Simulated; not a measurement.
# Molecular dynamics of K2RbCO3F

Input:

```yaml
crystal:
  lattice:
    - [6.161255, -3.901535, 0.0]
    - [6.161255, 3.901535, 0.0]
    - [-3.741805, 0.0, 6.329699]
  atoms:
    - { symbol: K, position: [0.24074647, 0.61711292, -0.05311965] }
    - { symbol: K, position: [0.80959756, 0.65995742, 0.0248689] }
    - { symbol: K, position: [0.61338589, 0.260021, 0.47533558] }
    - { symbol: K, position: [0.24990656, 0.06852514, 0.87468261] }
    - { symbol: Rb, position: [0.67421545, 0.76889921, 0.5330747] }
    - { symbol: Rb, position: [0.09140964, 0.22700013, 0.38043452] }
    - { symbol: C, position: [0.62959958, 0.22311596, -0.05507103] }
    - { symbol: C, position: [0.21297236, 0.66550733, 0.42971143] }
    - { symbol: O, position: [0.66145192, 0.38255153, 0.11362124] }
    - { symbol: O, position: [0.46862354, 0.25426094, 0.77571409] }
    - { symbol: O, position: [0.78204512, 0.04430229, -0.03953924] }
    - { symbol: O, position: [0.38324608, 0.67284255, 0.5959004] }
    - { symbol: O, position: [0.03013381, 0.83087968, 0.44613906] }
    - { symbol: O, position: [0.22498894, 0.51295022, 0.25279772] }
    - { symbol: F, position: [0.39277102, 0.97668026, 0.19054334] }
    - { symbol: F, position: [-0.00943378, 0.39122042, 0.74445685] }
basis:
  ecutwfc: 420.0
kpoints:
  mp_grid: { grid: [2, 2, 2] }
hamiltonian:
  xc: pbe
scf:
  occupations: { method: fermi_dirac, width: 0.05 }
  lower_state_search: "off"
md:
  timestep: 1.5
  n_steps: 160
  ensemble: nvt_langevin
  temperature: 650.0
  initial_velocities: maxwell_boltzmann
  seed: 944643
  friction: 0.02
```

Launched with:

```bash
$ dft run input.yaml --threads 1 --pin off --max-ram 3072MiB --backend cpu --events-out ev --progress --plain --runs-dir out
```

It goes on from the last frame of an earlier run, with new velocities.

Output, in part (step lines):

```
md step     0: t =     0.00 fs  T =   609.4 K  F+E_penalty+E_count = -18219.46683522 eV  E_kin = 1.260285 eV  (9 SCF iters)
md step     1: t =     1.50 fs  T =   766.7 K  F+E_penalty+E_count = -18219.49845136 eV  E_kin = 1.585687 eV  (9 SCF iters)
md step     2: t =     3.00 fs  T =   735.6 K  F+E_penalty+E_count = -18219.51136251 eV  E_kin = 1.521353 eV  (9 SCF iters)
md step     3: t =     4.50 fs  T =   682.8 K  F+E_penalty+E_count = -18219.49845733 eV  E_kin = 1.412152 eV  (9 SCF iters)
md step     4: t =     6.00 fs  T =   776.3 K  F+E_penalty+E_count = -18219.47548726 eV  E_kin = 1.605517 eV  (9 SCF iters)
md step     5: t =     7.50 fs  T =   645.7 K  F+E_penalty+E_count = -18219.45678532 eV  E_kin = 1.335395 eV  (7 SCF iters)
md step     6: t =     9.00 fs  T =   697.1 K  F+E_penalty+E_count = -18219.43178591 eV  E_kin = 1.441639 eV  (7 SCF iters)
md step     7: t =    10.50 fs  T =   612.0 K  F+E_penalty+E_count = -18219.40190058 eV  E_kin = 1.265623 eV  (7 SCF iters)
[... lines left out ...]
md step   159: t =   238.50 fs  T =   747.6 K  F+E_penalty+E_count = -18219.05062715 eV  E_kin = 1.546110 eV  (7 SCF iters)
md step   160: t =   240.00 fs  T =   610.2 K  F+E_penalty+E_count = -18218.83495506 eV  E_kin = 1.261955 eV  (9 SCF iters)
```

The steps, from the saved trajectory:

```csv
time (fs),T (K),potential energy less start (eV)
0.0,609,0.000
7.5,646,0.010
15.0,562,0.256
22.5,593,0.497
30.0,688,0.184
37.5,606,0.402
45.0,522,0.610
52.5,601,0.227
60.0,669,0.249
67.5,688,0.031
75.0,568,0.486
82.5,732,-0.001
90.0,772,-0.065
97.5,804,0.045
105.0,523,0.225
112.5,655,-0.045
120.0,699,0.012
127.5,496,0.374
135.0,708,-0.064
142.5,496,-0.076
150.0,437,-0.023
157.5,565,0.111
165.0,596,-0.129
172.5,511,-0.063
180.0,477,0.137
187.5,515,0.356
195.0,713,-0.095
202.5,520,0.420
210.0,519,0.397
217.5,687,0.241
225.0,673,0.451
232.5,726,0.271
240.0,610,0.632
```

The run went to its last step. The mean temperature of the second half is 12 % below the set value. A run of 0.24 ps of so small a system gives no equilibrium averages.

Mean squared displacements from the first frame to the last, about the centre of mass: K 0.28 Å², Rb 0.05 Å², C 0.42 Å², O 0.37 Å², F 0.06 Å².

Last frame:

```xyz
16
Lattice="6.1613 -3.9015 0.0000 6.1613 3.9015 0.0000 -3.7418 0.0000 6.3297" Properties=species:S:1:pos:R:3
K 5.182 1.501 0.028
K 8.980 -0.102 -0.006
K 3.817 -1.380 2.848
K -1.731 -0.137 5.344
Rb 7.052 0.391 3.446
Rb 0.682 0.316 2.577
C 6.118 -1.968 -0.178
C 3.673 2.256 3.072
O 6.330 -1.345 0.900
O 2.273 -1.364 5.096
O 5.762 -3.271 -0.198
O 4.235 1.712 4.007
O 3.493 3.524 2.857
O 3.315 1.341 2.153
F 7.874 2.096 1.366
F -0.416 1.777 4.652
```

Time of the run: 18 min on 1 thread of Arm Neoverse V2, with other jobs on the host, peak memory 0.67 GiB.
